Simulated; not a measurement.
# PtPb: a trial structure relaxed

Aim: relax PtPb from this start, structure reported for this formula (P6_3/mmc, No. 194), and see where it ends.

Method: DFT r2SCAN, scalar-relativistic, plane waves, PAW.

## 1. The starting structure

The structure is hexagonal, space group P6_3/mmc (No. 194). The conventional cell has a = 4.250 Å, b = 4.250 Å, c = 5.456 Å, α = 90.00°, β = 90.00°, γ = 120.00°. Pt (site symmetry -6m2) is surrounded by 6 Pb at 2.81 Å. Around Pb (site symmetry -3m) lie 2 Pb at 2.73 Å and 6 Pt at 2.81 Å.

As a file:

```cif
data_structure
_symmetry_space_group_name_H-M 'P6_3/mmc'
_symmetry_Int_Tables_number 194
_cell_length_a 4.2500
_cell_length_b 4.2500
_cell_length_c 5.4560
_cell_angle_alpha 90.000
_cell_angle_beta 90.000
_cell_angle_gamma 120.000
_cell_volume 85.35
loop_
_atom_site_label
_atom_site_type_symbol
_atom_site_symmetry_multiplicity
_atom_site_Wyckoff_symbol
_atom_site_fract_x
_atom_site_fract_y
_atom_site_fract_z
_atom_site_occupancy
Pt1 Pt 2 c 0.33333 0.66667 0.25000 1
Pb1 Pb 2 a 0.00000 0.00000 0.00000 1
```

## 2. Probe: one point at the start

Input file input.yaml:

```yaml
crystal:
  lattice:
    - [4.2500008807, 0.0, 0.0]
    - [-2.1250004404, 3.6806087288, 0.0]
    - [0.0, 0.0, 5.456]
  atoms:
    - { symbol: Pt, position: [0.3333333333, 0.6666666667, 0.25] }
    - { symbol: Pt, position: [0.6666666667, 0.3333333333, 0.75] }
    - { symbol: Pb, position: [0.0, 0.0, 0.0] }
    - { symbol: Pb, position: [0.0, 0.0, 0.5] }
basis:
  ecutwfc: 500
kpoints:
  mp_grid: { grid: [6, 6, 4] }
hamiltonian:
  xc: r2scan
scf:
  occupations: { method: gaussian, width: 0.1 }
  lower_state_search: "off"
output:
  forces: true
  stress: true
  eigenvalues: true
```

Launch:

```console
> dft run input.yaml --threads 1 --pin off --max-ram 2560MiB --backend cpu --events-out ev --progress --plain --runs-dir out
```

Standard output, cut to the lines that bear on the results:

```text
[...]
SCF converged after 7 iterations
Free energy (F): -48913.641293 eV
[...]
E sigma→0 (E₀):  -48913.636530 eV
Entropy (-TS):   -0.009525 eV (-2.381 meV/atom)
Fermi energy:    15.755320 eV
[...]
--- Forces (eV/Å), atoms counted from 1 ---
  atom   1  Pt     0.00000000     0.00000000     0.00000000
  atom   2  Pt     0.00000000    -0.00000000     0.00000000
  atom   3  Pb    -0.00000000     0.00000000     0.00000000
  atom   4  Pb     0.00000000     0.00000000    -0.00000000
[...]
--- Stress (GPa, compression-positive) ---
        3.376739       0.000000      -0.000000
        0.000000       3.376739       0.000000
       -0.000000       0.000000      31.889620
  P = ⅓ Tr σ = 12.8810 GPa (128.810 kbar)
--- Band table (eV; the first three rows and the last of 21) ---
[...]
```

It took 18 s on 1 thread of Intel Xeon Platinum 8259CL at 2.50GHz (Skylake/Cascade Lake), shared host; peak memory 0.63 GiB.

Read-out: pressure 12.9 GPa, largest force 0.00 eV/Å, gap on this mesh none (metal). With stress or forces this large, a rough relaxation on a coarse mesh goes ahead of the careful one.

## 3. Coarse relaxation

Changes to input.yaml since step 2:

```diff
@@ -23 +23,6 @@
   eigenvalues: true
+relax:
+  adjacent_minimum: "off"
+  f_tol: 0.04
+  max_steps: 70
+  cell: { stress_tol: 0.4 }
```

Launch:

```console
> dft run input.yaml --threads 1 --pin off --max-ram 2560MiB --backend cpu --events-out ev --progress --plain --runs-dir out
```

Standard output:

```text
Warning: RAYON_NUM_THREADS=1 ignored (pool sized by the plan → 1); use --threads N
Engine: dft, x86_64-unknown-linux-gnu
Pseudopotentials: kind: paw
Pseudopotential: Pt, paw, valence charge 18, recommended cutoff 500 eV (meta_gga), Pt.paw
Pseudopotential: Pb, paw, valence charge 14, recommended cutoff 500 eV (meta_gga), Pb.paw
Functional definition: r2SCAN
  parameter k0 = 0.174
  parameter k1 = 0.065
  parameter a1 = 4.9479
  exchange = r2scan_x(k0 = k0, k1 = k1, a1 = a1)
  correlation = r2scan_c
Crystal: 4 atoms, lattice volume = 85.346 Å³
Basis set: ecut = 500 eV, 2197 PW (Γ), exchange–correlation on 128×128×160 points (64 copies of the dense FFT grid, shifted against one another)
Bands: 39, of which v1, the nominal top of the filled ones, is band 32 counted from 1 (31 counted from 0)
Symmetry: 24 space group operations
Space group: P63/mmc (ITA 194), of the structure as read, at distance tolerance 4.4e-5 Å
k-points: 21 of 144
Non-local potential: Pt, projectors of the file, l = 0: 3, l = 1: 2, l = 2: 2, l = 3: 1
Non-local potential: Pb, projectors of the file, l = 0: 2, l = 1: 2, l = 2: 2, l = 3: 2
PAW form: soft (Blöchl's): semilocal exchange-correlation on the pseudo side does not see the compensation charge
PAW frozen core: Pt, regenerated for the run's functional (the file was generated under x = pbe(κ = 0.804, μ = 0.2195149727645171), c = pbe(β = 0.06672455060314922))
PAW frozen core: Pb, regenerated for the run's functional (the file was generated under x = pbe(κ = 0.804, μ = 0.2195149727645171), c = pbe(β = 0.06672455060314922))
PAW one-centre angular grid: Pt, 590 points (default); XC on 160 Gauss nodes
PAW one-centre angular grid: Pb, 590 points (default); XC on 160 Gauss nodes
Initial density: superposition of atomic densities (neutral atoms: chi_scale 0, normalization atom), corrected by the library's trained network
Initial wavefunctions: pseudopotential atomic-orbital guess
Functional: x = r2scan, c = r2scan; τ floored in thin density (d = 2e-4 eV/Å³)
SCF iter   1: F=-48913.520740 eV  HF=-48913.650844 eV  |F-HF|=1.30e-1  |Δ(HF+E_count)|=         —  Δρ=1.32e-2  dr2=2.06e-1  dr2_τ=4.39e-2  ethr=1.77e-3  ⟨swp⟩=8.5  Hψ=3724  notcnv=0  defer=3
preconditioner: auto → LDOS  [insulator: Δε(μ)=0.167 eV  Ē_g=14.476 eV  σ=0.100 eV  W_gap=0.74  n_scr=22 (ndim 8)  ℏωp=27.8 eV  f_vac=0.013  D(μ)=1.67/eV (n_scr^D=8)  ε∞_Penn≈4.7  β→1.0]
SCF iter   2: F=-48913.582523 eV  HF=-48913.660628 eV  |F-HF|=7.81e-2  |Δ(HF+E_count)|=   9.78e-3  Δρ=1.05e-2  dr2=9.71e-2  dr2_τ=2.68e-2  ethr=3.21e-4  ⟨swp⟩=3.0  Hψ=1894  notcnv=0  defer=34
SCF iter   3: F=-48913.639641 eV  HF=-48913.641478 eV  |F-HF|=1.84e-3  |Δ(HF+E_count)|=   1.91e-2  Δρ=1.41e-3  dr2=2.89e-3  dr2_τ=2.13e-4  ethr=1.52e-4  ⟨swp⟩=3.0  Hψ=1692  notcnv=0  defer=34
SCF iter   4: F=-48913.641289 eV  HF=-48913.641271 eV  |F-HF|=1.76e-5  |Δ(HF+E_count)|=   2.07e-4  Δρ=2.44e-4  dr2=3.73e-5  dr2_τ=4.71e-6  ethr=4.51e-6  ⟨swp⟩=2.1  Hψ=1109  notcnv=0  defer=34
SCF iter   5: F=-48913.641290 eV  HF=-48913.641293 eV  |F-HF|=2.50e-6  |Δ(HF+E_count)|=   2.10e-5  Δρ=7.65e-5  dr2=4.93e-6  dr2_τ=5.87e-7  ethr=5.82e-8  ⟨swp⟩=2.2  Hψ=1294  notcnv=0  defer=34
SCF iter   6: F=-48913.641293 eV  HF=-48913.641293 eV  |F-HF|=3.99e-8  |Δ(HF+E_count)|=   2.29e-7  Δρ=1.35e-5  dr2=1.44e-7  dr2_τ=1.41e-8  ethr=7.70e-9  ⟨swp⟩=2.0  Hψ=1289  notcnv=0  defer=34
SCF iter   7: F=-48913.641293 eV  HF=-48913.641293 eV  |F-HF|=1.99e-9  |Δ(HF+E_count)|=   4.10e-8  Δρ=1.71e-6  dr2=1.26e-9  dr2_τ=2.59e-10  ethr=1.56e-10  ⟨swp⟩=11.4  Hψ=3955  notcnv=0
SCF 1 converged in 7 iterations: F = -48913.641293 eV  dr2 = 1.26e-9
relax step   1: F+E_penalty+E_count = -48913.64129280 eV  Δ(F+E_penalty+E_count) = +0.000e0 eV  max|allowed force component| = 9.252e-18 eV/Å  Δτ_max = 0.0000 Å  P = +12.881 GPa  Ω = 85.346 Å³  (7 SCF iters, dr2 threshold 1.00e-7 eV, accepted)
Crystal: 4 atoms, lattice volume = 90.251 Å³
Basis set: ecut = 500 eV, 2247 PW (Γ), exchange–correlation on 128×128×160 points (64 copies of the dense FFT grid, shifted against one another)
Initial density: handed on by an earlier stage of this run
Initial wavefunctions: those handed on with the density
iter 1 solved again at ethr=4.37e-5 eV; its pass at ethr=3.10e-3 eV (dr2=2.80e-2 eV) is discarded
SCF iter   1: F=-48914.240647 eV  HF=-48913.825084 eV  |F-HF|=4.16e-1  |Δ(HF+E_count)|=         —  Δρ=5.24e-3  dr2=2.94e-2  dr2_τ=3.83e-1  ethr=4.37e-5  ⟨swp⟩=1.8  Hψ=4892  notcnv=0
preconditioner: auto → LDOS  [insulator: Δε(μ)=0.123 eV  Ē_g=13.996 eV  σ=0.100 eV  W_gap=0.61  n_scr=22 (ndim 8)  ℏωp=27.1 eV  f_vac=0.021  D(μ)=2.02/eV (n_scr^D=8)  ε∞_Penn≈4.7  β→1.0]
SCF iter   2: F=-48914.257054 eV  HF=-48914.285866 eV  |F-HF|=2.88e-2  |Δ(HF+E_count)|=   4.61e-1  Δρ=6.11e-3  dr2=3.65e-2  dr2_τ=6.20e-3  ethr=4.37e-5  ⟨swp⟩=2.2  Hψ=1727  notcnv=0
SCF iter   3: F=-48914.277598 eV  HF=-48914.278344 eV  |F-HF|=7.45e-4  |Δ(HF+E_count)|=   7.52e-3  Δρ=1.56e-3  dr2=1.82e-3  dr2_τ=9.52e-5  ethr=4.37e-5  ⟨swp⟩=2.1  Hψ=1270  notcnv=0
SCF iter   4: F=-48914.278358 eV  HF=-48914.278338 eV  |F-HF|=1.94e-5  |Δ(HF+E_count)|=   5.51e-6  Δρ=2.49e-4  dr2=2.76e-5  dr2_τ=8.18e-6  ethr=2.84e-6  ⟨swp⟩=2.2  Hψ=1240  notcnv=0
SCF iter   5: F=-48914.278359 eV  HF=-48914.278372 eV  |F-HF|=1.30e-5  |Δ(HF+E_count)|=   3.34e-5  Δρ=1.27e-4  dr2=1.69e-5  dr2_τ=1.15e-6  ethr=4.31e-8  ⟨swp⟩=2.3  Hψ=1500  notcnv=0
SCF iter   6: F=-48914.278367 eV  HF=-48914.278369 eV  |F-HF|=2.52e-6  |Δ(HF+E_count)|=   2.46e-6  Δρ=5.40e-5  dr2=3.29e-6  dr2_τ=6.98e-8  ethr=2.64e-8  ⟨swp⟩=2.0  Hψ=917  notcnv=0
SCF iter   7: F=-48914.278368 eV  HF=-48914.278369 eV  |F-HF|=2.06e-7  |Δ(HF+E_count)|=   6.05e-7  Δρ=1.59e-5  dr2=2.82e-7  dr2_τ=7.06e-9  ethr=6.25e-10  ⟨swp⟩=8.0  Hψ=4154  notcnv=0
SCF 2 converged in 7 iterations: F = -48914.278368 eV  dr2 = 2.82e-7
relax step   2: F+E_penalty+E_count = -48914.27836847 eV  Δ(F+E_penalty+E_count) = -6.371e-1 eV  max|allowed force component| = 4.626e-18 eV/Å  Δτ_max = 0.0000 Å  P = +4.546 GPa  Ω = 90.251 Å³  energy of the carried Pulay correction = -8.406e-4 eV  (7 SCF iters, dr2 threshold 4.00e-7 eV, accepted)
Crystal: 4 atoms, lattice volume = 92.008 Å³
Basis set: ecut = 500 eV, 2331 PW (Γ), exchange–correlation on 128×128×160 points (64 copies of the dense FFT grid, shifted against one another)
iter 1 solved again at ethr=1.63e-5 eV; its pass at ethr=3.10e-3 eV (dr2=1.04e-2 eV) is discarded
SCF iter   1: F=-48914.639515 eV  HF=-48914.413135 eV  |F-HF|=2.26e-1  |Δ(HF+E_count)|=         —  Δρ=3.33e-3  dr2=1.13e-2  dr2_τ=2.51e-1  ethr=1.63e-5  ⟨swp⟩=2.0  Hψ=5122  notcnv=0
preconditioner: auto → LDOS  [metal: Δε(μ)=0.020 eV  Ē_g=13.836 eV  σ=0.100 eV  W_gap=0.11  n_scr=22 (ndim 8)  ℏωp=26.8 eV  f_vac=0.016  D(μ)=3.09/eV (n_scr^D=22)  β→1.0]
SCF iter   2: F=-48914.659956 eV  HF=-48914.661242 eV  |F-HF|=1.29e-3  |Δ(HF+E_count)|=   2.48e-1  Δρ=2.87e-3  dr2=5.92e-3  dr2_τ=6.63e-4  ethr=1.63e-5  ⟨swp⟩=2.8  Hψ=1776  notcnv=0
SCF iter   3: F=-48914.661179 eV  HF=-48914.660935 eV  |F-HF|=2.44e-4  |Δ(HF+E_count)|=   3.07e-4  Δρ=1.06e-3  dr2=7.27e-4  dr2_τ=2.90e-5  ethr=9.24e-6  ⟨swp⟩=2.8  Hψ=1584  notcnv=0
SCF iter   4: F=-48914.661257 eV  HF=-48914.661264 eV  |F-HF|=6.81e-6  |Δ(HF+E_count)|=   3.29e-4  Δρ=2.59e-4  dr2=5.13e-5  dr2_τ=1.77e-5  ethr=1.14e-6  ⟨swp⟩=2.0  Hψ=1345  notcnv=0
SCF iter   5: F=-48914.661277 eV  HF=-48914.661287 eV  |F-HF|=9.51e-6  |Δ(HF+E_count)|=   2.30e-5  Δρ=1.68e-4  dr2=2.28e-5  dr2_τ=7.11e-7  ethr=8.01e-8  ⟨swp⟩=2.0  Hψ=1362  notcnv=0
SCF iter   6: F=-48914.661284 eV  HF=-48914.661285 eV  |F-HF|=1.02e-6  |Δ(HF+E_count)|=   1.18e-6  Δρ=4.73e-5  dr2=2.18e-6  dr2_τ=3.89e-8  ethr=3.56e-8  ⟨swp⟩=2.2  Hψ=1271  notcnv=0
SCF iter   7: F=-48914.661285 eV  HF=-48914.661285 eV  |F-HF|=3.03e-9  |Δ(HF+E_count)|=   2.01e-7  Δρ=4.05e-6  dr2=1.11e-8  dr2_τ=1.90e-9  ethr=6.25e-10  ⟨swp⟩=7.8  Hψ=3845  notcnv=0
SCF 3 converged in 7 iterations: F = -48914.661285 eV  dr2 = 1.11e-8
relax step   3: F+E_penalty+E_count = -48914.66128522 eV  Δ(F+E_penalty+E_count) = -3.829e-1 eV  max|allowed force component| = 1.330e-17 eV/Å  Δτ_max = 0.0000 Å  P = +2.008 GPa  Ω = 92.008 Å³  energy of the carried Pulay correction = -1.118e-3 eV  (7 SCF iters, dr2 threshold 4.00e-7 eV, accepted)
[... from here on, the SCF cycles and remarks between the steps are left out ...]
relax step   4: F+E_penalty+E_count = -48914.92564795 eV  Δ(F+E_penalty+E_count) = -2.644e-1 eV  max|allowed force component| = 5.204e-17 eV/Å  Δτ_max = 0.0000 Å  P = +1.054 GPa  Ω = 92.529 Å³  energy of the carried Pulay correction = -1.186e-3 eV  (7 SCF iters, dr2 threshold 4.00e-7 eV, accepted)
relax step   5: F+E_penalty+E_count = -48915.11392067 eV  Δ(F+E_penalty+E_count) = -1.883e-1 eV  max|allowed force component| = 4.337e-18 eV/Å  Δτ_max = 0.0000 Å  P = +0.983 GPa  Ω = 92.422 Å³  energy of the carried Pulay correction = -1.150e-3 eV  (9 SCF iters, dr2 threshold 4.00e-7 eV, accepted)
relax step   6: F+E_penalty+E_count = -48915.24855488 eV  Δ(F+E_penalty+E_count) = -1.346e-1 eV  max|allowed force component| = 4.799e-17 eV/Å  Δτ_max = 0.0000 Å  P = +0.134 GPa  Ω = 92.277 Å³  energy of the carried Pulay correction = -1.107e-3 eV  (8 SCF iters, dr2 threshold 4.00e-7 eV, accepted)
relax step   7: F+E_penalty+E_count = -48915.29465037 eV  Δ(F+E_penalty+E_count) = -4.610e-2 eV  max|allowed force component| = 2.891e-17 eV/Å  Δτ_max = 0.0000 Å  P = -0.646 GPa  Ω = 91.361 Å³  energy of the carried Pulay correction = -9.348e-4 eV  (9 SCF iters, dr2 threshold 4.00e-7 eV, accepted)
relax step   8: F+E_penalty+E_count = -48915.29589818 eV  Δ(F+E_penalty+E_count) = -1.248e-3 eV  max|allowed force component| = 5.782e-17 eV/Å  Δτ_max = 0.0000 Å  P = +0.196 GPa  Ω = 90.555 Å³  energy of the carried Pulay correction = -8.001e-4 eV  (6 SCF iters, dr2 threshold 4.00e-7 eV, accepted)
relax step   9: F+E_penalty+E_count = -48915.32029445 eV  Δ(F+E_penalty+E_count) = -2.440e-2 eV  max|allowed force component| = 7.286e-17 eV/Å  Δτ_max = 0.0000 Å  P = +0.645 GPa  Ω = 90.555 Å³  stress off target by 1.52e0 GPa  SCF on the basis re-selected at this cell (its energy is not comparable with the rows above)  (5 SCF iters)
relax step  10: F+E_penalty+E_count = -48915.32539369 eV  Δ(F+E_penalty+E_count) = -5.099e-3 eV  max|allowed force component| = 8.442e-17 eV/Å  Δτ_max = 0.0000 Å  P = +0.156 GPa  Ω = 90.701 Å³  energy of the carried Pulay correction = -3.815e-5 eV  (6 SCF iters, dr2 threshold 4.00e-7 eV, accepted)
iter 1 solved again at ethr=6.34e-8 eV; its pass at ethr=3.10e-3 eV (dr2=4.05e-5 eV) is discarded
SCF iter   1: F=-48915.325432 eV  HF=-48915.325387 eV  |F-HF|=4.48e-5  |Δ(HF+E_count)|=         —  Δρ=8.41e-5  dr2=3.96e-7  dr2_τ=4.01e-7  ethr=6.34e-8  ⟨swp⟩=3.8  Hψ=5801  notcnv=0
preconditioner: auto → Kerker (q_TF=auto, 2.574 Å⁻¹)  [metal: Δε(μ)=0.066 eV  Ē_g=13.805 eV  σ=0.100 eV  W_gap=0.33  n_scr=22 (ndim 8)  ℏωp=27.0 eV  f_vac=0.000  D(μ)=2.90/eV (n_scr^D=22)]
SCF iter   2: F=-48915.325438 eV  HF=-48915.325425 eV  |F-HF|=1.28e-5  |Δ(HF+E_count)|=   3.77e-5  Δρ=4.33e-5  dr2=1.60e-7  dr2_τ=5.63e-7  ethr=6.19e-10  ⟨swp⟩=2.0  Hψ=1111  notcnv=0
SCF iter   3: F=-48915.325438 eV  HF=-48915.325438 eV  |F-HF|=1.55e-7  |Δ(HF+E_count)|=   1.27e-5  Δρ=5.20e-6  dr2=9.14e-9  dr2_τ=7.00e-9  ethr=2.50e-10  ⟨swp⟩=2.0  Hψ=1224  notcnv=0
SCF iter   4: F=-48915.325438 eV  HF=-48915.325438 eV  |F-HF|=2.36e-9  |Δ(HF+E_count)|=   1.54e-7  Δρ=9.62e-7  dr2=7.98e-10  dr2_τ=1.41e-10  ethr=4.00e-12  ⟨swp⟩=8.0  Hψ=3805  notcnv=0
SCF 11 converged in 4 iterations: F = -48915.325438 eV  dr2 = 7.98e-10
relax step  11: F+E_penalty+E_count = -48915.32543772 eV  Δ(F+E_penalty+E_count) = -4.403e-5 eV  max|allowed force component| = 4.395e-17 eV/Å  Δτ_max = 0.0000 Å  P = +0.156 GPa  Ω = 90.701 Å³  stress off target by 3.63e-1 GPa  SCF on the basis re-selected at this cell (its energy is not comparable with the rows above)  (4 SCF iters)
basis re-selected at this cell: Δ(F+E_penalty+E_count) = -4.403e-5 eV, ΔP = +0.000 GPa vs the last step (what re-selecting the basis moved, of the pressure what is left beyond the Pulay correction that the steps carried, after the strain that the cell walked since its last selection, with what the two solves' SCF thresholds leave and, on support functions, any second-order correction that the steps lacked; it is no measure of the basis error at this ecutwfc). This SCF's stress stands 3.63e-1 GPa from its target on what of the cell is left free (relax.cell.stress_tol is 4.00e-1 GPa) and its largest allowed force component is 4.39e-17 eV/Å (relax.f_tol is 4.00e-2 eV/Å): within both
SCF converged after 4 iterations
Free energy (F): -48915.325438 eV
Harris-Foulkes:  -48915.325438 eV  (|F-HF|=2.36e-9)
Internal energy: -48915.310961 eV  (E = F + TS)
E sigma→0 (E₀):  -48915.318200 eV
Entropy (-TS):   -0.014476 eV (-3.619 meV/atom)
Fermi energy:    14.445014 eV
--- Per-component energies (eV) ---
  E_band       = -566.815621
  E_kinetic    = 1862.854703
  E_local      = -6021.116882  (includes V_loc(G=0)·N_el)
  E_nonlocal   = 1110.813538
  E_hartree    = 2340.529535
  E_xc         = -914.597115
  E_vxc        = -963.449644  (∫ρ·V_xc dr)
  E_paw        = -39838.888272  (= ΣΔE_a)
  E_vpaw       = -1301.746948  (= ΣTr[D̂ρ^β])
  E_aug_tail   = 0.000348  (compensation charges beyond the density's cutoff)
  E_vtau       = 64.769922  (kinetic-family band-sum trace: ∫τ·v_τ [+ j·A + Jᵃ·Aᵃ] dr)
  E_ewald      = -7456.374833
  E_core_change = 1.468016  (= ΣΔE_core)
  E_smearing   = -0.014476  (= −TS)
  E_closure    = 0.000000  (closes the sum)
  Σ components = -48915.325438   (vs F -48915.325438, Δ=0.00e0)
--- Forces (eV/Å), atoms counted from 1 ---
  atom   1  Pt    -0.00000000     0.00000000     0.00000000
  atom   2  Pt     0.00000000     0.00000000     0.00000000
  atom   3  Pb     0.00000000     0.00000000     0.00000000
  atom   4  Pb     0.00000000     0.00000000     0.00000000
  max |Σ_I F_I| component: 9.25e-18 eV/Å
--- Stress (GPa, compression-positive) ---
        0.052359       0.000000       0.000000
        0.000000       0.052359       0.000000
        0.000000       0.000000       0.363230
  P = ⅓ Tr σ = 0.1560 GPa (1.560 kbar)
--- Band table (eV; the first three rows and the last of 21) ---
  k-point 0: bands = ["-85.2751", "-85.2751", "-39.0217", "-39.0184", "-38.9179", "-38.9179", "-38.9172", "-38.9172", "-3.1089", "-3.0334", "-3.0334", "-3.0199", "-3.0199", "-2.9563", "-2.9563", "-2.8843", "-2.8843", "-2.8647", "2.8133", "5.2504", "8.1609", "11.1666", "11.1666", "11.4334", "11.6586", "11.6586", "11.8702", "11.8702", "12.0479", "12.0479", "12.1468", "16.8965", "18.8164", "19.7477", "19.7477", "20.5963", "20.5963", "22.9146", "22.9146"]
  k-point 1: bands = ["-85.2751", "-85.2751", "-39.0212", "-39.0189", "-38.9178", "-38.9178", "-38.9173", "-38.9173", "-3.0731", "-3.0298", "-3.0298", "-3.0188", "-3.0188", "-2.9491", "-2.9491", "-2.9004", "-2.8967", "-2.8967", "3.0277", "4.5944", "9.1024", "11.2038", "11.2038", "11.2645", "11.5063", "11.5063", "11.9865", "11.9865", "12.0660", "12.0660", "12.3373", "15.1380", "19.7710", "19.7710", "20.1568", "20.3008", "20.3008", "22.0966", "23.4528"]
  k-point 2: bands = ["-85.2751", "-85.2751", "-39.0200", "-39.0200", "-38.9175", "-38.9175", "-38.9175", "-38.9175", "-3.0222", "-3.0222", "-3.0222", "-3.0222", "-2.9867", "-2.9867", "-2.9251", "-2.9251", "-2.9251", "-2.9251", "3.6551", "3.6551", "10.5509", "10.5509", "11.3200", "11.3200", "11.3200", "11.3200", "12.0709", "12.0709", "12.0709", "12.0709", "13.1919", "13.1919", "19.9253", "19.9253", "19.9253", "19.9253", "21.2477", "21.2477", "24.4315"]
  k-point 20: bands = ["-85.2750", "-85.2750", "-39.0192", "-39.0192", "-38.9228", "-38.9228", "-38.9224", "-38.9224", "-3.0472", "-3.0472", "-2.9853", "-2.9853", "-2.9049", "-2.9049", "-2.9017", "-2.9017", "-2.9015", "-2.9015", "5.8075", "5.8075", "9.6075", "9.6075", "10.8694", "10.8694", "11.5348", "11.5348", "12.1787", "12.1787", "13.0210", "13.0210", "13.2197", "13.2197", "13.4589", "13.4589", "17.6576", "17.6576", "19.9388", "19.9388", "21.6105"]
--- Relaxed structure (9 steps of the walk, 9 accepted, 2 SCFs on fresh bases) ---
  F+E_penalty+E_count = -48915.32543772 eV   max|allowed force component| = 4.395e-17 eV/Å   (the final SCF, on the basis selected at the relaxed cell)
  cell:  # Å, volume = 90.7006 Å³
    - [3.8322166538200992, 2.6029800519241857e-11, -2.5562570672436456e-34]
    - [-1.916108326932592, 3.3187969750009865, -2.9481855331780245e-34]
    - [-3.2816319220124514e-34, -6.2649336692964975e-34, 7.131478989861198]
  atoms:
    - { symbol: Pt, position: [0.3333333333333333, 0.6666666666666667, 0.25] }
    - { symbol: Pt, position: [0.6666666666666666, 0.33333333333333337, 0.75] }
    - { symbol: Pb, position: [1.586580409918864e-34, 1.2849945989526697e-34, 2.3532868333177364e-35] }
    - { symbol: Pb, position: [1.4583989391832644e-34, 1.274093266194692e-34, 0.5] }
```

It took 3.3 min on 1 thread of Intel Xeon Platinum 8259CL at 2.50GHz (Skylake/Cascade Lake), shared host; peak memory 0.69 GiB.

Step by step:

| step | E - E(step 1) (eV/cell) | largest force component (eV/Å) | pressure (GPa) | volume (Å³) |
| --- | --- | --- | --- | --- |
| 1 | 0.0000 | 0.0000 | 12.88 | 85.35 |
| 2 | -0.6371 | 0.0000 | 4.55 | 90.25 |
| 3 | -1.0200 | 0.0000 | 2.01 | 92.01 |
| 4 | -1.2844 | 0.0000 | 1.05 | 92.53 |
| 5 | -1.4726 | 0.0000 | 0.98 | 92.42 |
| 6 | -1.6073 | 0.0000 | 0.13 | 92.28 |
| 7 | -1.6534 | 0.0000 | -0.65 | 91.36 |
| 8 | -1.6546 | 0.0000 | 0.20 | 90.55 |
| 9 | -1.6790 | 0.0000 | 0.64 | 90.55 |
| 10 | -1.6841 | 0.0000 | 0.16 | 90.70 |
| 11 | -1.6841 | 0.0000 | 0.16 | 90.70 |

Step 1 is the start. Steps 9, 11 each repeat the geometry before them on a plane-wave basis chosen anew, so the energy can jump there without any move.

|  | before | after | change |
| --- | --- | --- | --- |
| a (Å) | 4.250 | 3.832 | -9.8 % |
| b (Å) | 4.250 | 3.832 | -9.8 % |
| c (Å) | 5.456 | 7.131 | +30.7 % |
| volume (Å³/atom) | 21.34 | 22.68 | +6.3 % |
| shortest distance (Å) | 2.728 | 2.841 | +4.2 % |
| space group (0.01 Å) | P6_3/mmc | P6_3/mmc | same |

The run keeps the 24 symmetry operations of the start, so it could not have lowered the symmetry.

(Continued in part 2 of 2.)
